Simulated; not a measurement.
# NaTi3C2: a trial structure relaxed, part 4 of 4

Where does this trial cell of NaTi3C2 go when cell and atoms are let free?

DFT PBE, scalar-relativistic, plane waves, PAW.

## 6. Results

The summary covers parts 1 to 4. Changes of volume or cell count from the first structure of part 1.

```
                              quantity                                                                      value
symmetry at the end (tolerance 0.05 Å)                                                  space group Pmm2 (No. 25)
                     conventional cell  a = 2.869 Å, b = 5.610 Å, c = 6.165 Å, α = 90.00°, β = 90.00°, γ = 90.00°
                                volume                                                              16.54 Å³/atom
              energy over the elements                                                              +0.72 eV/atom
                       gap on the mesh                                                               none (metal)
```

**Reading.** The space group Pmm2 (No. 25) is kept, and the volume per atom grows by 27.5 % from the first guess. With a positive formation energy it can't be a ground state. No finished test with a distortion of lower symmetry is shown, so the end may be a saddle point. Other magnetic orders were not searched.

Wall time of the runs with 6 atoms in the input, where recorded: PBE single point (2 runs), 11 to 69 s each; PBE cell relaxation (2 runs), 4.1 to 6.2 min each. They ran on one thread of Arm Neoverse V1. The times give a sense of scale, and aren't a controlled comparison. The hosts were shared with other jobs. The program was a development build.
